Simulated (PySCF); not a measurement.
# SiF₄: fields and orbitals, part 2 of 4

Aim: take SiF₄ and localise its valence orbitals, analyse its density (charges, bond critical points, surface potential), pull one bond apart with RHF, UHF and CASSCF, see where an electron leaves and enters and compute its lowest excited states.

PySCF 2.14.0; Gaussian basis, gas phase.

**4. Density, bond paths and surface potential (PBE0/def2-svpd)**

input.py

```python
import numpy as np
from pyscf import gto, scf, dft
from pyscf.scf import atom_ks, atom_hf
from scipy.linalg import block_diag

def solve(mol, dm0=None, hcore=None):
    mf = (dft.UKS if mol.spin else dft.RKS)(mol, xc='pbe0')
    mf.grids.level = 3
    mf = mf.density_fit(auxbasis='def2-universal-jkfit')
    mf.conv_tol, mf.max_cycle = 1e-8, 80
    if hcore is not None:
        mf.get_hcore = lambda *args: hcore
    mf.kernel(dm0)
    if not mf.converged:
        mf = mf.newton().run(mf.mo_coeff, mf.mo_occ, max_cycle=30)
    assert mf.converged, 'SCF not converged'
    return mf

mol = gto.M(atom='''
F      0.90491    -0.93726     0.86873
Si     0.00001    -0.00019     0.00008
F      0.90491     0.93741    -0.86879
F     -0.90492    -0.86944    -0.93655
F     -0.90492     0.86959     0.93649
''', basis='def2-svpd', charge=0, spin=0, verbose=4)
mf = solve(mol)
mf.analyze()
# spherically averaged free atoms, for the promolecule
atm = atom_ks.get_atm_nrks(mol, xc='pbe0')
pro = block_diag(*[(atm[a[0]][2] * atm[a[0]][3]) @ atm[a[0]][2].T for a in mol._atom])
np.savez('result.npz', e=mf.e_tot, c=mf.mo_coeff, occ=mf.mo_occ, eps=mf.mo_energy, pro=pro, dip=mf.dip_moment(verbose=0), s2=mf.spin_square()[0])
```

Run with:

```
> OMP_NUM_THREADS=1 python input.py
```

What it wrote:

```text
[ENV] PYSCF_TMPDIR <dir>
[ENV] PYSCF_MAX_MEMORY 1650
[INPUT] verbose = 4
[INPUT] num. atoms = 5
[INPUT] num. electrons = 50
[INPUT] charge = 0
[INPUT] spin (= nelec alpha-beta = 2S) = 0
[INPUT] symmetry False subgroup None
[INPUT] Mole.unit = angstrom
[INPUT] Symbol           X                Y                Z      unit          X                Y                Z       unit  Magmom
[INPUT]  1 F      0.904910000000  -0.937260000000   0.868730000000 AA    1.710032067380  -1.771164707510   1.641661776193 Bohr   0.0
[INPUT]  2 Si     0.000010000000  -0.000190000000   0.000080000000 AA    0.000018897261  -0.000359047964   0.000151178090 Bohr   0.0
[INPUT]  3 F      0.904910000000   0.937410000000  -0.868790000000 AA    1.710032067380   1.771448166429  -1.641775159761 Bohr   0.0
[INPUT]  4 F     -0.904920000000  -0.869440000000  -0.936550000000 AA   -1.710050964641  -1.643003481742  -1.769823001961 Bohr   0.0
[INPUT]  5 F     -0.904920000000   0.869590000000   0.936490000000 AA   -1.710050964641   1.643286940661   1.769709618394 Bohr   0.0

nuclear repulsion = 270.89215240731
number of shells = 46
number of NR pGTOs = 174
number of NR cGTOs = 116
basis = def2-svpd
ecp = {}

******** <class 'pyscf.df.df_jk.DFRKS'> ********
method = DFRKS
initial guess = minao
damping factor = 0
level_shift factor = 0
DIIS = <class 'pyscf.scf.diis.CDIIS'>
diis_start_cycle = 1
diis_space = 8
diis_damp = 0
SCF conv_tol = 1e-08
SCF conv_tol_grad = None
SCF max_cycles = 80
direct_scf = False
XC library pyscf.dft.libxc version 7.0.0
    S. Lehtola, C. Steigemann, M. J.T. Oliveira, and M. A.L. Marques.,  SoftwareX 7, 1–5 (2018)
XC functionals = pbe0
    C. Adamo and V. Barone.,  J. Chem. Phys. 110, 6158 (1999)
    M. Ernzerhof and G. E. Scuseria.,  J. Chem. Phys. 110, 5029 (1999)
radial grids:
    Treutler-Ahlrichs [JCP 102, 346 (1995); DOI:10.1063/1.469408] (M4) radial grids

becke partition: Becke, JCP 88, 2547 (1988); DOI:10.1063/1.454033
pruning grids: <function nwchem_prune at 0x7443ccc5f600>
grids dens level: 3
symmetrized grids: False
atomic radii adjust function: <function treutler_atomic_radii_adjust at 0x7443ccc5fba0>
small_rho_cutoff = 0
Set gradient conv threshold to 0.0001
Initial guess from minao.
tot grids = 76232
******** <class 'pyscf.df.df.DF'> ********
auxbasis = def2-universal-jkfit
init E= -688.691834012499
  HOMO = -0.531103737303791  LUMO = -0.0464671144198361  gap/eV = 13.18763
cycle= 1 E= -688.122018583023  delta_E= 0.57  |g|= 0.835  |ddm|= 3.57
  HOMO = -0.400343458910144  LUMO = -0.0103838110931442  gap/eV = 10.61134
cycle= 2 E= -688.02903452764  delta_E= 0.093  |g|= 1.15  |ddm|= 2.27
  HOMO = -0.483329878518684  LUMO = -0.0165190029669096  gap/eV = 12.70257
cycle= 3 E= -688.237481364801  delta_E= -0.208  |g|= 0.0317  |ddm|= 1.02
  HOMO = -0.476719659386386  LUMO = -0.0126788006339336  gap/eV = 12.62719
cycle= 4 E= -688.237636536668  delta_E= -0.000155  |g|= 0.0049  |ddm|= 0.104
  HOMO = -0.477291076714723  LUMO = -0.0130344310078114  gap/eV = 12.63307
cycle= 5 E= -688.237640968211  delta_E= -4.43e-06  |g|= 0.000257  |ddm|= 0.011
  HOMO = -0.477272001785208  LUMO = -0.0130213417790559  gap/eV = 12.63290
cycle= 6 E= -688.237640977709  delta_E= -9.5e-09  |g|= 0.00013  |ddm|= 0.000396
  HOMO = -0.477281700282921  LUMO = -0.0130231120438018  gap/eV = 12.63312
cycle= 7 E= -688.237640979831  delta_E= -2.12e-09  |g|= 5.99e-05  |ddm|= 0.000127
  HOMO = -0.477278466762389  LUMO = -0.0130250294053025  gap/eV = 12.63298
Extra cycle  E= -688.237640979168  delta_E= 6.63e-10  |g|= 8.82e-05  |ddm|= 0.000108
converged SCF energy = -688.237640979168
**** SCF Summaries ****
Total Energy =                        -688.237640979167850
Nuclear Repulsion Energy =             270.892152407310164
One-electron Energy =                -1496.222403619866327
Two-electron Energy =                  537.092610233388314
Two-electron Coulomb Energy =          599.511632549311230
DFT Exchange-Correlation Energy =      -62.419022315922916
HOMO-LUMO gap [eV] =                    12.632979495035567
**** MO energy ****
MO #1   energy= -66.4352539811584  occ= 2
MO #2   energy= -24.8272633921419  occ= 2
MO #3   energy= -24.8271916501078  occ= 2
MO #4   energy= -24.8271200237012  occ= 2
MO #5   energy= -24.8270482566133  occ= 2
MO #6   energy= -5.5048764350289   occ= 2
MO #7   energy= -3.84400043029761  occ= 2
MO #8   energy= -3.84399538299354  occ= 2
MO #9   energy= -3.84398940003258  occ= 2
MO #10  energy= -1.29140292771298  occ= 2
MO #11  energy= -1.25281601206261  occ= 2
MO #12  energy= -1.25270344817979  occ= 2
MO #13  energy= -1.25260050156563  occ= 2
MO #14  energy= -0.648496070601948 occ= 2
MO #15  energy= -0.579680415888504 occ= 2
MO #16  energy= -0.579612385317644 occ= 2
MO #17  energy= -0.579556628823937 occ= 2
MO #18  energy= -0.522930553176517 occ= 2
MO #19  energy= -0.52280481506014  occ= 2
MO #20  energy= -0.512224248523319 occ= 2
MO #21  energy= -0.512214489847851 occ= 2
MO #22  energy= -0.512208529457387 occ= 2
MO #23  energy= -0.477371247399705 occ= 2
MO #24  energy= -0.477318021607139 occ= 2
MO #25  energy= -0.477278466762389 occ= 2
MO #26  energy= -0.0130250294053025 occ= 0
MO #27  energy= 0.0732165400534784 occ= 0
MO #28  energy= 0.0733041183021597 occ= 0
MO #29  energy= 0.0734015467473765 occ= 0
MO #30  energy= 0.122852657232603  occ= 0
MO #31  energy= 0.128153561395395  occ= 0
MO #32  energy= 0.128165343145598  occ= 0
MO #33  energy= 0.128177926139368  occ= 0
MO #34  energy= 0.169953448335751  occ= 0
MO #35  energy= 0.170005714659941  occ= 0
MO #36  energy= 0.172549324033641  occ= 0
MO #37  energy= 0.17269309912485   occ= 0
MO #38  energy= 0.172853923382784  occ= 0
MO #39  energy= 0.194732659903383  occ= 0
MO #40  energy= 0.2436090159942    occ= 0
MO #41  energy= 0.243727325811865  occ= 0
MO #42  energy= 0.24385799303799   occ= 0
MO #43  energy= 0.252834167396728  occ= 0
MO #44  energy= 0.252841523467278  occ= 0
MO #45  energy= 0.252847396392108  occ= 0
MO #46  energy= 0.314881114137549  occ= 0
MO #47  energy= 0.315253816966758  occ= 0
MO #48  energy= 0.377190969621835  occ= 0
MO #49  energy= 0.408604275998287  occ= 0
MO #50  energy= 0.408770660544314  occ= 0
MO #51  energy= 0.408922030638833  occ= 0
MO #52  energy= 0.525541051811848  occ= 0
MO #53  energy= 0.5276252796628    occ= 0
MO #54  energy= 0.527872366475079  occ= 0
MO #55  energy= 0.566199839024386  occ= 0
MO #56  energy= 0.566308124688457  occ= 0
MO #57  energy= 0.566429399548587  occ= 0
MO #58  energy= 0.636444573866737  occ= 0
MO #59  energy= 0.636501832000248  occ= 0
MO #60  energy= 0.636558478485526  occ= 0
MO #61  energy= 0.655284305525491  occ= 0
MO #62  energy= 0.655575227008057  occ= 0
MO #63  energy= 0.655882118667324  occ= 0
MO #64  energy= 0.72575184657437   occ= 0
MO #65  energy= 0.725765634188089  occ= 0
MO #66  energy= 0.725780546383995  occ= 0
MO #67  energy= 0.739719915002516  occ= 0
MO #68  energy= 0.740418563098026  occ= 0
...
pop of  1 Si 3pz          0.44780
pop of  1 Si 4px          0.01573
pop of  1 Si 4py          0.01572
pop of  1 Si 4pz          0.01571
pop of  1 Si 3dxy         0.01494
pop of  1 Si 3dyz         0.01492
pop of  1 Si 3dz^2        0.01538
pop of  1 Si 3dxz         0.01493
pop of  1 Si 3dx2-y2      0.01539
pop of  1 Si 4dxy         0.00292
pop of  1 Si 4dyz         0.00292
pop of  1 Si 4dz^2        0.00424
pop of  1 Si 4dxz         0.00292
pop of  1 Si 4dx2-y2      0.00425
pop of  2 F 1s            1.99997
pop of  2 F 2s            1.82510
pop of  2 F 3s            0.00265
pop of  2 F 4s            0.00136
pop of  2 F 2px           1.87403
pop of  2 F 2py           1.87079
pop of  2 F 2pz           1.87758
pop of  2 F 3px           0.00140
pop of  2 F 3py           0.00136
pop of  2 F 3pz           0.00145
pop of  2 F 4px           0.00197
pop of  2 F 4py           0.00198
pop of  2 F 4pz           0.00196
pop of  2 F 3dxy          0.00274
pop of  2 F 3dyz          0.00261
pop of  2 F 3dz^2         0.00193
pop of  2 F 3dxz          0.00249
pop of  2 F 3dx2-y2       0.00207
pop of  2 F 4dxy          0.00138
pop of  2 F 4dyz          0.00132
pop of  2 F 4dz^2         0.00101
pop of  2 F 4dxz          0.00127
pop of  2 F 4dx2-y2       0.00106
pop of  3 F 1s            1.99997
pop of  3 F 2s            1.82500
pop of  3 F 3s            0.00265
pop of  3 F 4s            0.00135
pop of  3 F 2px           1.87399
pop of  3 F 2py           1.87750
pop of  3 F 2pz           1.87093
pop of  3 F 3px           0.00140
pop of  3 F 3py           0.00145
pop of  3 F 3pz           0.00136
pop of  3 F 4px           0.00197
pop of  3 F 4py           0.00196
pop of  3 F 4pz           0.00198
pop of  3 F 3dxy          0.00250
pop of  3 F 3dyz          0.00261
pop of  3 F 3dz^2         0.00207
pop of  3 F 3dxz          0.00274
pop of  3 F 3dx2-y2       0.00193
pop of  3 F 4dxy          0.00127
pop of  3 F 4dyz          0.00132
pop of  3 F 4dz^2         0.00106
pop of  3 F 4dxz          0.00138
pop of  3 F 4dx2-y2       0.00101
pop of  4 F 1s            1.99997
pop of  4 F 2s            1.82504
pop of  4 F 3s            0.00265
pop of  4 F 4s            0.00135
pop of  4 F 2px           1.87401
pop of  4 F 2py           1.87742
pop of  4 F 2pz           1.87099
pop of  4 F 3px           0.00140
pop of  4 F 3py           0.00145
pop of  4 F 3pz           0.00136
pop of  4 F 4px           0.00197
pop of  4 F 4py           0.00196
pop of  4 F 4pz           0.00198
pop of  4 F 3dxy          0.00250
pop of  4 F 3dyz          0.00261
pop of  4 F 3dz^2         0.00207
pop of  4 F 3dxz          0.00274
pop of  4 F 3dx2-y2       0.00193
pop of  4 F 4dxy          0.00127
pop of  4 F 4dyz          0.00132
pop of  4 F 4dz^2         0.00106
pop of  4 F 4dxz          0.00138
pop of  4 F 4dx2-y2       0.00101
 ** Mulliken atomic charges  **
charge of    0F =     -0.47939
charge of    1Si =      1.91775
charge of    2F =     -0.47948
charge of    3F =     -0.47942
charge of    4F =     -0.47945
Dipole moment(X, Y, Z, Debye):  0.00004, -0.00289,  0.00120
Spherically averaged atomic KS for {'F', 'Si'}

******** <class 'pyscf.scf.atom_ks.AtomSphAverageRKS'> ********
method = AtomSphAverageRKS
initial guess = vsap
damping factor = 0
level_shift factor = 0
diis_start_cycle = 1
diis_space = 12
SCF conv_tol = 1e-09
SCF conv_tol_grad = None
SCF max_cycles = 50
direct_scf = True
direct_scf_tol = 1e-13
XC library pyscf.dft.libxc version 7.0.0
    S. Lehtola, C. Steigemann, M. J.T. Oliveira, and M. A.L. Marques.,  SoftwareX 7, 1–5 (2018)
XC functionals = pbe0
    C. Adamo and V. Barone.,  J. Chem. Phys. 110, 6158 (1999)
    M. Ernzerhof and G. E. Scuseria.,  J. Chem. Phys. 110, 5029 (1999)
radial grids:
    Treutler-Ahlrichs [JCP 102, 346 (1995); DOI:10.1063/1.469408] (M4) radial grids

becke partition: Becke, JCP 88, 2547 (1988); DOI:10.1063/1.454033
pruning grids: <function nwchem_prune at 0x7443ccc5f600>
grids dens level: 3
symmetrized grids: False
atomic radii adjust function: <function treutler_atomic_radii_adjust at 0x7443ccc5fba0>
User specified grid scheme (100, 434)
small_rho_cutoff = 0
Set gradient conv threshold to 3.16228e-05
tot grids = 25232
init E= 171.44213077556
cycle= 1 E= 171.44034407895  delta_E= -0.00179  |g|=    0  |ddm|= 0.196
cycle= 2 E= 171.440449312996  delta_E= 0.000105  |g|=    0  |ddm|= 0.164
cycle= 3 E= 171.436016366965  delta_E= -0.00443  |g|=    0  |ddm|= 0.0822
cycle= 4 E= 171.436016365426  delta_E= -1.54e-09  |g|=    0  |ddm|= 0.000262
cycle= 5 E= 171.436016357428  delta_E= -8e-09  |g|=    0  |ddm|= 0.00011
cycle= 6 E= 171.436016357427  delta_E= -1.08e-12  |g|=    0  |ddm|= 9.3e-07
Extra cycle  E= 171.436016357426  delta_E= -9.09e-13  |g|=    0  |ddm|= 1.95e-06
Atomic HF for atom  F  converged. SCF energy = 171.436016357426

******** <class 'pyscf.scf.atom_ks.AtomSphAverageRKS'> ********
method = AtomSphAverageRKS
initial guess = vsap
damping factor = 0
level_shift factor = 0
diis_start_cycle = 1
diis_space = 12
SCF conv_tol = 1e-09
SCF conv_tol_grad = None
SCF max_cycles = 50
direct_scf = True
direct_scf_tol = 1e-13
XC library pyscf.dft.libxc version 7.0.0
    S. Lehtola, C. Steigemann, M. J.T. Oliveira, and M. A.L. Marques.,  SoftwareX 7, 1–5 (2018)
XC functionals = pbe0
    C. Adamo and V. Barone.,  J. Chem. Phys. 110, 6158 (1999)
    M. Ernzerhof and G. E. Scuseria.,  J. Chem. Phys. 110, 5029 (1999)
radial grids:
    Treutler-Ahlrichs [JCP 102, 346 (1995); DOI:10.1063/1.469408] (M4) radial grids

becke partition: Becke, JCP 88, 2547 (1988); DOI:10.1063/1.454033
pruning grids: <function nwchem_prune at 0x7443ccc5f600>
grids dens level: 3
symmetrized grids: False
atomic radii adjust function: <function treutler_atomic_radii_adjust at 0x7443ccc5fba0>
User specified grid scheme (100, 434)
small_rho_cutoff = 0
Set gradient conv threshold to 3.16228e-05
tot grids = 24008
init E= -18.1779897479249
cycle= 1 E= -18.1801876618473  delta_E= -0.0022  |g|=    0  |ddm|= 0.467
cycle= 2 E= -18.1802193676079  delta_E= -3.17e-05  |g|=    0  |ddm|= 0.0705
cycle= 3 E= -18.1802218060536  delta_E= -2.44e-06  |g|=    0  |ddm|= 0.00893
cycle= 4 E= -18.1802220841266  delta_E= -2.78e-07  |g|=    0  |ddm|= 0.00382
cycle= 5 E= -18.1802221167022  delta_E= -3.26e-08  |g|=    0  |ddm|= 0.00124
cycle= 6 E= -18.1802221205243  delta_E= -3.82e-09  |g|=    0  |ddm|= 0.000429
cycle= 7 E= -18.1802221209894  delta_E= -4.65e-10  |g|=    0  |ddm|= 7.74e-05
Extra cycle  E= -18.1802221210273  delta_E= -3.79e-11  |g|=    0  |ddm|= 4.26e-05
Atomic HF for atom  Si  converged. SCF energy = -18.1802221210273
```

Run time: 4.1 s. Hardware: 1 thread of Intel Xeon 6975P-C (Granite Rapids), shared host; peak memory 0.46 GiB.

The free atoms at the end serve only for the promolecule density; their printed energies are not used.

**5. Analysis of result.npz**

Deformation density: the molecule less spherical free atoms.

F1–Si2, Si2–F4, Si2–F5 and Si2–F3: +0.02 e/Å³ at the bond critical point (bond length 1.57 Å). In all, 1.2 electrons are displaced relative to the promolecule. A small or negative value marks a very polar bond or one between electron-rich atoms, whose free-atom densities already overlap strongly.

Topology of the density (QTAIM).

5 nuclei, 4 bond, 0 ring and 0 cage critical points: 5 − 4 + 0 − 0 = 1, as the Poincaré–Hopf relation requires.

```tsv
bond	length (Å)	ρ (a.u.)	∇²ρ (a.u.)	ε	H (a.u.)
F1–Si2 (×4)	1.566	0.135	+1.32	0.00	−0.002
```

On the border between closed-shell and intermediate: ρ = 0.135, ∇²ρ = +1.32, H = −0.002 a.u.

On the 0.001 a.u. surface of the density.

The lowest local ionisation energy is 15.0 eV, 1.7 Å from F5, and at symmetry-equivalent points. For comparison, the highest occupied orbital lies at −13.0 eV.

(Continued in part 3 of 4.)
